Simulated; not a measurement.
# BiTe3O2: what a guessed cell relaxes into, part 4 of 4

Where does this trial cell of BiTe3O2 go when cell and atoms are let free?

DFT PBE, scalar-relativistic, plane waves, PAW. The steps go on from the part before.

## (5) Final relaxation

The end of the coarse run is made exact in the group found at a tolerance of 0.06 Å and reduced to its primitive cell.

The input, input.yaml:

```yaml
crystal:
  lattice:
    - [3.0696404055, -6.4820887539, 0.0]
    - [3.0696404055, 6.4820887539, 0.0]
    - [0.0, 0.0, 3.5160024746]
  atoms:
    - { symbol: Bi, position: [0.0, 0.0, 0.0] }
    - { symbol: Te, position: [0.7446649651, 0.2553350349, 0.0] }
    - { symbol: Te, position: [0.2553350349, 0.7446649651, 0.0] }
    - { symbol: Te, position: [0.5, 0.5, 0.5] }
    - { symbol: O, position: [0.5, 0.0, 0.5] }
    - { symbol: O, position: [0.0, 0.5, 0.5] }
basis:
  ecutwfc: 420
kpoints:
  mp_grid: { grid: [8, 8, 10] }
hamiltonian:
  xc: pbe
scf:
  occupations: { method: gaussian, width: 0.1 }
output:
  forces: true
  stress: true
  eigenvalues: true
  write_density: true
  write_potential: true
  elf: true
  volumetric_format: npy
relax:
  adjacent_minimum: "off"
  f_tol: 0.01
  max_steps: 80
  cell: { stress_tol: 0.05 }
```

Launch:

```console
$ dft run input.yaml --threads 1 --pin off --max-ram 2560MiB --backend cpu --events-out ev --progress --plain --runs-dir out
```

Output:

```text
Warning: RAYON_NUM_THREADS=1 ignored (pool sized by the plan → 1); use --threads N
Engine: dft, x86_64-unknown-linux-gnu
Pseudopotentials: kind: paw
Pseudopotential: Bi, paw, valence charge 15, recommended cutoff 420 eV (normal), Bi.paw
Pseudopotential: Te, paw, valence charge 16, recommended cutoff 420 eV (normal), Te.paw
Pseudopotential: O, paw, valence charge 6, recommended cutoff 420 eV (normal), O.paw
Functional definition: PBE
  parameter kappa = 0.804
  parameter beta = 0.06672455060314922
  exchange = pbe_x(kappa = kappa, mu = beta*pi^2/3)
  correlation = pbe_c(beta = beta)
Crystal: 6 atoms, lattice volume = 139.921 Å³
Basis set: ecut = 420 eV, 2725 PW (Γ), exchange–correlation on 96×96×48 points (8 copies of the dense FFT grid, shifted against one another)
Bands: 45, of which v1, the nominal top of the filled ones, is band 38 counted from 1 (37 counted from 0)
Symmetry: 8 space group operations
Space group: Cmmm (ITA 65), of the structure as read, at distance tolerance 5.2e-5 Å
k-points: 126 of 640
Non-local potential: Bi, projectors of the file, l = 0: 2, l = 1: 2, l = 2: 2, l = 3: 2
Non-local potential: Te, projectors of the file, l = 0: 2, l = 1: 2, l = 2: 2, l = 3: 2
Non-local potential: O, projectors of the file, l = 0: 2, l = 1: 2, l = 2: 1
PAW form: soft (Blöchl's): semilocal exchange-correlation on the pseudo side does not see the compensation charge
PAW one-centre angular grid: Bi, 590 points (default); XC on 64 Gauss nodes
PAW one-centre angular grid: Te, 590 points (default); XC on 64 Gauss nodes
PAW one-centre angular grid: O, 110 points (default); XC on 64 Gauss nodes
Initial density: superposition of atomic densities (neutral atoms: chi_scale 0, normalization atom), corrected by the library's trained network
Initial wavefunctions: pseudopotential atomic-orbital guess
Functional: x = pbe(κ = 0.804, μ = 0.2195149727645171), c = pbe(β = 0.06672455060314922)
SCF iter   1: F=—  HF=-34466.452860 eV  |F-HF|=—  |Δ(HF+E_count)|=         —  Δρ=3.57e-3  dr2=1.43e-2  ethr=1.77e-3  ⟨swp⟩=8.1  Hψ=24311  notcnv=0
preconditioner: auto → Kerker (q_TF=auto, 2.459 Å⁻¹)  [metal: Δε(μ)=0.012 eV  Ē_g=7.868 eV  σ=0.100 eV  W_gap=0.07  n_scr=32 (ndim 8)  ℏωp=17.5 eV  f_vac=0.000  D(μ)=2.80/eV (n_scr^D=12)]
SCF iter   2: F=—  HF=-34466.449816 eV  |F-HF|=—  |Δ(HF+E_count)|=   3.04e-3  Δρ=2.11e-3  dr2=6.34e-3  ethr=1.91e-5  ⟨swp⟩=2.0  Hψ=8966  notcnv=0
SCF iter   3: F=—  HF=-34466.449097 eV  |F-HF|=—  |Δ(HF+E_count)|=   7.19e-4  Δρ=4.46e-4  dr2=4.14e-4  ethr=8.45e-6  ⟨swp⟩=2.0  Hψ=7305  notcnv=0
SCF iter   4: F=—  HF=-34466.448962 eV  |F-HF|=—  |Δ(HF+E_count)|=   1.34e-4  Δρ=2.60e-4  dr2=1.26e-4  ethr=5.52e-7  ⟨swp⟩=2.0  Hψ=7684  notcnv=0
SCF iter   5: F=—  HF=-34466.448945 eV  |F-HF|=—  |Δ(HF+E_count)|=   1.69e-5  Δρ=8.54e-5  dr2=1.27e-5  ethr=1.68e-7  ⟨swp⟩=2.0  Hψ=10236  notcnv=0
SCF iter   6: F=—  HF=-34466.448862 eV  |F-HF|=—  |Δ(HF+E_count)|=   8.37e-5  Δρ=2.46e-5  dr2=1.49e-6  ethr=1.70e-8  ⟨swp⟩=2.0  Hψ=10222  notcnv=0
SCF iter   7: F=—  HF=-34466.448862 eV  |F-HF|=—  |Δ(HF+E_count)|=   3.52e-8  Δρ=9.12e-6  dr2=2.98e-7  ethr=1.99e-9  ⟨swp⟩=2.0  Hψ=8965  notcnv=0
SCF iter   8: F=-34466.448862 eV  HF=-34466.448862 eV  |F-HF|=4.15e-10  |Δ(HF+E_count)|=   8.96e-8  Δρ=2.72e-6  dr2=1.79e-8  ethr=1.33e-10  ⟨swp⟩=14.9  Hψ=42494  notcnv=0
SCF 1 converged in 8 iterations: F = -34466.448862 eV  dr2 = 1.79e-8
relax step   1: F+E_penalty+E_count = -34466.44886191 eV  Δ(F+E_penalty+E_count) = +0.000e0 eV  max|allowed force component| = 6.412e-2 eV/Å  Δτ_max = 0.0000 Å  P = -0.095 GPa  Ω = 139.921 Å³  (8 SCF iters, dr2 threshold 1.00e-7 eV, accepted)
Crystal: 6 atoms, lattice volume = 139.983 Å³
Basis set: ecut = 420 eV, 2737 PW (Γ), exchange–correlation on 96×96×48 points (8 copies of the dense FFT grid, shifted against one another)
Initial density: handed on by an earlier stage of this run
Initial wavefunctions: those handed on with the density
iter 1 solved again at ethr=2.63e-6 eV; its pass at ethr=3.10e-3 eV (dr2=1.98e-3 eV) is discarded
SCF iter   1: F=—  HF=-34466.453859 eV  |F-HF|=—  |Δ(HF+E_count)|=         —  Δρ=1.02e-3  dr2=1.96e-3  ethr=2.63e-6  ⟨swp⟩=2.0  Hψ=28762  notcnv=0
preconditioner: auto → Kerker (q_TF=auto, 2.459 Å⁻¹)  [metal: Δε(μ)=0.020 eV  Ē_g=7.896 eV  σ=0.100 eV  W_gap=0.11  n_scr=32 (ndim 8)  ℏωp=17.5 eV  f_vac=0.000  D(μ)=2.58/eV (n_scr^D=12)]
SCF iter   2: F=—  HF=-34466.453588 eV  |F-HF|=—  |Δ(HF+E_count)|=   2.71e-4  Δρ=5.55e-4  dr2=7.65e-4  ethr=2.62e-6  ⟨swp⟩=1.0  Hψ=5670  notcnv=0
SCF iter   3: F=—  HF=-34466.453440 eV  |F-HF|=—  |Δ(HF+E_count)|=   1.48e-4  Δρ=1.04e-4  dr2=4.62e-5  ethr=1.02e-6  ⟨swp⟩=2.5  Hψ=8657  notcnv=0
SCF iter   4: F=—  HF=-34466.453356 eV  |F-HF|=—  |Δ(HF+E_count)|=   8.40e-5  Δρ=4.35e-5  dr2=4.75e-6  ethr=6.16e-8  ⟨swp⟩=1.9  Hψ=6523  notcnv=0
SCF iter   5: F=—  HF=-34466.453357 eV  |F-HF|=—  |Δ(HF+E_count)|=   7.23e-7  Δρ=1.65e-5  dr2=6.14e-7  ethr=6.34e-9  ⟨swp⟩=2.2  Hψ=8286  notcnv=0
SCF iter   6: F=-34466.453357 eV  HF=-34466.453357 eV  |F-HF|=1.72e-8  |Δ(HF+E_count)|=   1.82e-7  Δρ=4.72e-6  dr2=4.33e-8  ethr=8.00e-10  ⟨swp⟩=12.0  Hψ=44115  notcnv=0
SCF 2 converged in 6 iterations: F = -34466.453357 eV  dr2 = 4.33e-8
relax step   2: F+E_penalty+E_count = -34466.45335734 eV  Δ(F+E_penalty+E_count) = -4.495e-3 eV  max|allowed force component| = 2.257e-2 eV/Å  Δτ_max = 0.0173 Å  P = +0.138 GPa  Ω = 139.983 Å³  energy of the carried Pulay correction = -7.918e-5 eV  (6 SCF iters, dr2 threshold 6.00e-7 eV, accepted)
Crystal: 6 atoms, lattice volume = 141.380 Å³
Basis set: ecut = 420 eV, 2751 PW (Γ), exchange–correlation on 96×96×48 points (8 copies of the dense FFT grid, shifted against one another)
iter 1 solved again at ethr=9.32e-6 eV; its pass at ethr=3.10e-3 eV (dr2=6.99e-3 eV) is discarded
SCF iter   1: F=—  HF=-34466.454976 eV  |F-HF|=—  |Δ(HF+E_count)|=         —  Δρ=1.42e-3  dr2=6.94e-3  ethr=9.32e-6  ⟨swp⟩=2.0  Hψ=29008  notcnv=0
preconditioner: auto → Kerker (q_TF=auto, 2.455 Å⁻¹)  [metal: Δε(μ)=0.007 eV  Ē_g=7.883 eV  σ=0.100 eV  W_gap=0.04  n_scr=32 (ndim 8)  ℏωp=17.4 eV  f_vac=0.000  D(μ)=2.34/eV (n_scr^D=6)]
SCF iter   2: F=—  HF=-34466.454280 eV  |F-HF|=—  |Δ(HF+E_count)|=   6.96e-4  Δρ=7.61e-4  dr2=2.80e-3  ethr=9.25e-6  ⟨swp⟩=1.0  Hψ=5670  notcnv=0
SCF iter   3: F=—  HF=-34466.453849 eV  |F-HF|=—  |Δ(HF+E_count)|=   4.31e-4  Δρ=1.55e-4  dr2=1.34e-4  ethr=3.73e-6  ⟨swp⟩=1.5  Hψ=5743  notcnv=0
SCF iter   4: F=—  HF=-34466.453749 eV  |F-HF|=—  |Δ(HF+E_count)|=   1.00e-4  Δρ=5.81e-5  dr2=7.15e-6  ethr=1.78e-7  ⟨swp⟩=2.0  Hψ=7261  notcnv=0
SCF iter   5: F=—  HF=-34466.453749 eV  |F-HF|=—  |Δ(HF+E_count)|=   5.35e-7  Δρ=1.84e-5  dr2=8.47e-7  ethr=9.53e-9  ⟨swp⟩=2.2  Hψ=9062  notcnv=0
SCF iter   6: F=-34466.453749 eV  HF=-34466.453749 eV  |F-HF|=7.95e-9  |Δ(HF+E_count)|=   1.48e-7  Δρ=5.77e-6  dr2=7.95e-8  ethr=4.93e-10  ⟨swp⟩=12.2  Hψ=45758  notcnv=0
SCF 3 converged in 6 iterations: F = -34466.453749 eV  dr2 = 7.95e-8
relax step   3: F+E_penalty+E_count = -34466.45374936 eV  Δ(F+E_penalty+E_count) = -3.920e-4 eV  max|allowed force component| = 1.581e-2 eV/Å  Δτ_max = 0.0213 Å  P = -0.125 GPa  Ω = 141.380 Å³  energy of the carried Pulay correction = -1.839e-3 eV  (6 SCF iters, dr2 threshold 3.70e-7 eV, accepted)
[... 11 lines left out ...]
relax step   4: F+E_penalty+E_count = -34466.45413800 eV  Δ(F+E_penalty+E_count) = -3.886e-4 eV  max|allowed force component| = 2.465e-3 eV/Å  Δτ_max = 0.0062 Å  P = +0.044 GPa  Ω = 141.248 Å³  energy of the carried Pulay correction = -1.675e-3 eV  (6 SCF iters, dr2 threshold 1.62e-7 eV, accepted)
[... 11 lines left out ...]
relax step   5: F+E_penalty+E_count = -34466.45413591 eV  Δ(F+E_penalty+E_count) = +2.090e-6 eV  max|allowed force component| = 5.994e-4 eV/Å  Δτ_max = 0.0012 Å  P = -0.003 GPa  Ω = 141.273 Å³  energy of the carried Pulay correction = -1.705e-3 eV  (6 SCF iters, dr2 threshold 2.52e-8 eV, accepted)
[... 10 lines left out ...]
relax step   6: F+E_penalty+E_count = -34466.45662946 eV  Δ(F+E_penalty+E_count) = -2.494e-3 eV  max|allowed force component| = 5.670e-4 eV/Å  Δτ_max = 0.0000 Å  P = +0.023 GPa  Ω = 141.273 Å³  stress off target by 8.99e-2 GPa  SCF on the basis re-selected at this cell (its energy is not comparable with the rows above)  (6 SCF iters)
[... 11 lines left out ...]
relax step   7: F+E_penalty+E_count = -34466.45639364 eV  Δ(F+E_penalty+E_count) = +2.358e-4 eV  max|allowed force component| = 5.850e-4 eV/Å  Δτ_max = 0.0036 Å  P = +0.005 GPa  Ω = 141.498 Å³  energy of the carried Pulay correction = -3.255e-4 eV  (6 SCF iters, dr2 threshold 2.02e-8 eV, accepted)
iter 1 solved again at ethr=1.59e-7 eV; its pass at ethr=3.10e-3 eV (dr2=1.19e-4 eV) is discarded
SCF iter   1: F=—  HF=-34466.456620 eV  |F-HF|=—  |Δ(HF+E_count)|=         —  Δρ=9.36e-5  dr2=2.86e-7  ethr=1.59e-7  ⟨swp⟩=3.6  Hψ=39023  notcnv=0
preconditioner: auto → Kerker (q_TF=auto, 2.454 Å⁻¹)  [metal: Δε(μ)=0.014 eV  Ē_g=7.887 eV  σ=0.100 eV  W_gap=0.08  n_scr=32 (ndim 8)  ℏωp=17.4 eV  f_vac=0.000  D(μ)=2.41/eV (n_scr^D=6)]
SCF iter   2: F=—  HF=-34466.456692 eV  |F-HF|=—  |Δ(HF+E_count)|=   7.14e-5  Δρ=4.74e-5  dr2=7.24e-8  ethr=3.82e-10  ⟨swp⟩=3.0  Hψ=12390  notcnv=0
SCF iter   3: F=—  HF=-34466.456737 eV  |F-HF|=—  |Δ(HF+E_count)|=   4.49e-5  Δρ=2.19e-6  dr2=1.23e-9  ethr=9.65e-11  ⟨swp⟩=2.1  Hψ=7378  notcnv=0
SCF iter   4: F=—  HF=-34466.456737 eV  |F-HF|=—  |Δ(HF+E_count)|=   7.06e-8  Δρ=4.76e-7  dr2=3.11e-10  ethr=1.64e-12  ⟨swp⟩=2.0  Hψ=10395  notcnv=0
SCF iter   5: F=—  HF=-34466.456737 eV  |F-HF|=—  |Δ(HF+E_count)|=  2.69e-10  Δρ=1.46e-7  dr2=6.94e-11  ethr=1.00e-12  ⟨swp⟩=2.1  Hψ=10410  notcnv=0
SCF iter   6: F=-34466.456737 eV  HF=-34466.456737 eV  |F-HF|=7.28e-12  |Δ(HF+E_count)|=  4.37e-11  Δρ=4.75e-8  dr2=7.72e-12  ethr=1.00e-12  ⟨swp⟩=7.7  Hψ=28316  notcnv=0
SCF 8 converged in 6 iterations: F = -34466.456737 eV  dr2 = 7.72e-12
relax step   8: F+E_penalty+E_count = -34466.45673680 eV  Δ(F+E_penalty+E_count) = -3.432e-4 eV  max|allowed force component| = 5.813e-4 eV/Å  Δτ_max = 0.0000 Å  P = +0.007 GPa  Ω = 141.498 Å³  stress off target by 1.36e-2 GPa  SCF on the basis re-selected at this cell (its energy is not comparable with the rows above)  (6 SCF iters)
basis re-selected at this cell: Δ(F+E_penalty+E_count) = -3.432e-4 eV, ΔP = +0.001 GPa vs the last step (what re-selecting the basis moved, of the pressure what is left beyond the Pulay correction that the steps carried, after the strain that the cell walked since its last selection, with what the two solves' SCF thresholds leave and, on support functions, any second-order correction that the steps lacked; it is no measure of the basis error at this ecutwfc). This SCF's stress stands 1.36e-2 GPa from its target on what of the cell is left free (relax.cell.stress_tol is 5.00e-2 GPa) and its largest allowed force component is 5.81e-4 eV/Å (relax.f_tol is 1.00e-2 eV/Å): within both
SCF converged after 6 iterations
Free energy (F): -34466.456737 eV
Harris-Foulkes:  -34466.456737 eV  (|F-HF|=7.28e-12)
Internal energy: -34466.444667 eV  (E = F + TS)
E sigma→0 (E₀):  -34466.450702 eV
Entropy (-TS):   -0.012070 eV (-2.012 meV/atom)
Fermi energy:    9.830388 eV
--- Per-component energies (eV) ---
  E_band       = -866.850385
  E_kinetic    = 1187.797182
  E_local      = -5941.542802  (includes V_loc(G=0)·N_el)
  E_nonlocal   = -276.027421
  E_hartree    = 3148.785810
  E_xc         = -670.320659
  E_vxc        = -642.802862  (∫ρ·V_xc dr)
  E_paw        = -24962.272083  (= ΣΔE_a)
  E_vpaw       = -1491.849671  (= ΣTr[D̂ρ^β])
  E_aug_tail   = 0.003582  (compensation charges beyond the density's cutoff)
  E_ewald      = -6952.868275
  E_smearing   = -0.012070  (= −TS)
  E_closure    = 0.000000  (closes the sum)
  Σ components = -34466.456737   (vs F -34466.456737, Δ=0.00e0)
--- Forces (eV/Å), atoms counted from 1 ---
  atom   1  Bi    -0.00000000     0.00000000     0.00000000
  atom   2  Te     0.00000000    -0.00058132     0.00000000
  atom   3  Te     0.00000000     0.00058132     0.00000000
  atom   4  Te    -0.00000000     0.00000000     0.00000000
  atom   5  O      0.00000000    -0.00000000     0.00000000
  atom   6  O      0.00000000     0.00000000     0.00000000
  max |Σ_I F_I| component: 1.08e-19 eV/Å
--- Stress (GPa, compression-positive) ---
        0.002790       0.000000       0.000000
        0.000000       0.013563       0.000000
        0.000000       0.000000       0.004009
  P = ⅓ Tr σ = 0.0068 GPa (0.068 kbar)
--- Band table (eV; the first three rows and the last of 126) ---
  k-point 0: bands = ["-28.5102", "-28.4556", "-28.4434", "-28.4213", "-28.2275", "-28.2251", "-28.1841", "-28.1559", "-28.1344", "-28.0919", "-27.0353", "-27.0261", "-26.8981", "-26.8814", "-26.8463", "-13.3694", "-13.3127", "-13.3098", "-13.2880", "-13.2707", "-9.9386", "-8.9794", "-2.3407", "-2.2341", "-0.3844", "-0.1847", "3.4703", "3.5650", "5.3241", "5.3252", "5.3827", "6.5284", "6.9356", "7.5589", "8.1569", "8.5118", "9.5910", "10.5750", "10.6955", "11.6980", "13.1123", "13.4582", "14.5041", "14.9168", "15.0970"]
  k-point 1: bands = ["-28.5087", "-28.4569", "-28.4416", "-28.4221", "-28.2280", "-28.2255", "-28.1840", "-28.1559", "-28.1336", "-28.0915", "-27.0338", "-27.0265", "-26.8986", "-26.8813", "-26.8460", "-13.3574", "-13.3123", "-13.3087", "-13.2920", "-13.2745", "-9.8827", "-8.9399", "-2.2830", "-2.1249", "-0.7073", "-0.1914", "3.6722", "3.9485", "4.3758", "5.3982", "5.4869", "6.8016", "6.9759", "7.5809", "8.1505", "8.5106", "9.3677", "10.0158", "11.3341", "11.7621", "12.4363", "12.8757", "13.8134", "14.8435", "15.0353"]
  k-point 2: bands = ["-28.5049", "-28.4603", "-28.4369", "-28.4240", "-28.2293", "-28.2267", "-28.1839", "-28.1558", "-28.1314", "-28.0906", "-27.0298", "-27.0278", "-26.8998", "-26.8812", "-26.8449", "-13.3292", "-13.3114", "-13.3026", "-13.3024", "-13.2845", "-9.7270", "-8.8335", "-2.2765", "-1.8017", "-1.2889", "-0.0594", "3.1850", "3.9867", "4.9925", "5.3344", "5.6006", "5.7829", "7.1047", "8.0553", "8.0874", "9.0630", "9.2252", "9.2643", "10.7075", "11.4423", "12.1577", "12.6475", "12.8074", "14.2223", "15.3815"]
  k-point 125: bands = ["-28.4950", "-28.4692", "-28.4290", "-28.4248", "-28.2326", "-28.2297", "-28.1834", "-28.1556", "-28.1256", "-28.0880", "-27.0310", "-27.0197", "-26.9029", "-26.8810", "-26.8419", "-13.3301", "-13.3104", "-13.3097", "-13.3088", "-13.2313", "-9.2314", "-8.5310", "-3.5290", "-0.7213", "-0.2783", "0.1352", "1.3775", "2.0007", "6.1155", "6.2172", "6.2319", "6.7367", "7.3697", "7.6824", "7.9812", "7.9855", "8.3067", "8.4816", "9.1742", "10.0975", "11.2960", "12.1275", "12.7345", "14.2182", "14.4872"]
--- Relaxed structure (6 steps of the walk, 6 accepted, 2 SCFs on fresh bases) ---
  F+E_penalty+E_count = -34466.45673680 eV   max|allowed force component| = 5.813e-4 eV/Å   (the final SCF, on the basis selected at the relaxed cell)
  cell:  # Å, volume = 141.4982 Å³
    - [3.04643221595085, -6.598893477047695, 0.0]
    - [3.04643221595085, 6.598893477047695, 0.0]
    - [0.0, 0.0, 3.519316750141095]
  atoms:
    - { symbol: Bi, position: [2.7876872554729687e-21, -2.787687255472995e-21, 0.0] }
    - { symbol: Te, position: [0.7483047444099971, 0.25169525559000294, 0.0] }
    - { symbol: Te, position: [0.25169525559000294, 0.7483047444099971, 0.0] }
    - { symbol: Te, position: [0.5, 0.5, 0.5] }
    - { symbol: O, position: [0.5, 0.0, 0.5] }
    - { symbol: O, position: [0.0, 0.5, 0.5] }
```

It took 11 min on 1 thread of Intel Xeon at 2.50GHz (Skylake/Cascade Lake), shared host; peak memory 0.84 GiB.

Step by step:

| step | energy from step 1 (eV/cell) | largest force component (eV/Å) | pressure (GPa) | volume (Å³) |
| --- | --- | --- | --- | --- |
| 1 | 0.0000 | 0.0641 | -0.10 | 139.92 |
| 2 | -0.0045 | 0.0226 | 0.14 | 139.98 |
| 3 | -0.0049 | 0.0158 | -0.13 | 141.38 |
| 4 | -0.0053 | 0.0025 | 0.04 | 141.25 |
| 5 | -0.0053 | 0.0006 | 0.00 | 141.27 |
| 6 | -0.0078 | 0.0006 | 0.02 | 141.27 |
| 7 | -0.0075 | 0.0006 | 0.01 | 141.50 |
| 8 | -0.0079 | 0.0006 | 0.01 | 141.50 |

Step 1 is the start. Steps 6, 8 each repeat the geometry before them on a plane-wave basis chosen anew, so the energy can jump there without any move.

Lengths and angles in the start's conventional setting:

|  | before | after | change |
| --- | --- | --- | --- |
| a (Å) | 6.139 | 6.093 | -0.8 % |
| b (Å) | 12.964 | 13.198 | +1.8 % |
| c (Å) | 3.516 | 3.519 | +0.1 % |
| volume (Å³/atom) | 23.32 | 23.58 | +1.1 % |
| shortest distance (Å) | 2.335 | 2.327 | -0.3 % |
| space group (0.01 Å) | Cmmm | Cmmm | same |

The run keeps the 8 symmetry operations of the start, so it could not have lowered the symmetry.

Axes a, b and c in the maps are those of this run's conventional cell (a, b, c = 6.093, 13.198, 3.519 Å).

Density in a lattice plane of the grid's cell (edges 6.09 and 13.20 Å, at 0.000 of the third edge), which holds Bi and Te.

Ten even steps from ' ' (0.04 e/Å³) to '@' (17.09 e/Å³):
```
..                      
                        
                        
..          ::          
@@--      --@@--      --
::          ..          
                        
                        
            ..          
          ::==::        
            ..          
                        
                        
::          ..          
@@--      --@@--      --
..          ::          
                        
                        
..                      
==::                  ::
```
Columns run along the first of these edges and rows up along the second, over one cell in 12 and 20 even steps from the bottom left corner. Atoms in the plane (fractional): Bi at (0.00, 0.00), Bi at (0.50, 0.50), Te at (0.00, 0.25), Te at (0.50, 0.75), Te at (0.00, 0.75), Te at (0.50, 0.25).

ELF in the same plane.

Values, 12 rows by 6 columns:
```
0.40 0.29 0.07 0.11 0.07 0.29
0.74 0.44 0.45 0.72 0.45 0.44
0.04 0.43 0.43 0.04 0.43 0.43
0.72 0.45 0.44 0.74 0.44 0.45
0.11 0.07 0.29 0.40 0.29 0.07
0.26 0.20 0.43 0.53 0.43 0.20
0.11 0.07 0.29 0.40 0.29 0.07
0.72 0.45 0.44 0.74 0.44 0.45
0.04 0.43 0.43 0.04 0.43 0.43
0.74 0.44 0.45 0.72 0.45 0.44
0.40 0.29 0.07 0.11 0.07 0.29
0.53 0.43 0.20 0.26 0.20 0.43
```
Columns run along the first of these edges and rows up along the second, over one cell in 6 and 12 even steps from the bottom left corner. Atoms in the plane (fractional): Bi at (0.00, 0.00), Bi at (0.50, 0.50), Te at (0.00, 0.25), Te at (0.50, 0.75), Te at (0.00, 0.75), Te at (0.50, 0.25).

Both are smooth fields of the valence electrons: close to the nuclei they are not physical.

Maxima of ELF outside the ion cores: 0.88 beside O, off the lines to its neighbours, 0.6 Å from O; 0.78 beside Te, off the lines to its neighbours, 1.3 Å from Te.

## (6) Summary of results

This closing draws on all 4 parts. Changes of volume or cell count from the first structure of part 1.

| quantity | value |
| --- | --- |
| symmetry at the end (tolerance 0.05 Å) | space group Cmmm (No. 65) |
| conventional cell | a = 6.093 Å, b = 13.198 Å, c = 3.519 Å, α = 90.00°, β = 90.00°, γ = 90.00° |
| volume | 23.58 Å³/atom |
| energy over the elements (uncorrected; H, N, O, F and Cl as molecules) | -0.01 eV/atom |
| gap on the mesh | none (metal) |

In words: The space group Cmmm (No. 65) is kept, and the volume per atom shrinks by 5.4 % from the first guess. The formation energy of this structure is too near zero to say whether it is bound against the elements. No finished test with a distortion of lower symmetry is shown, so the end may be a saddle point. Spin-orbit coupling is left out for Bi, Te. Spin polarisation is off in the runs that give these values; a magnetic solution could lie lower.
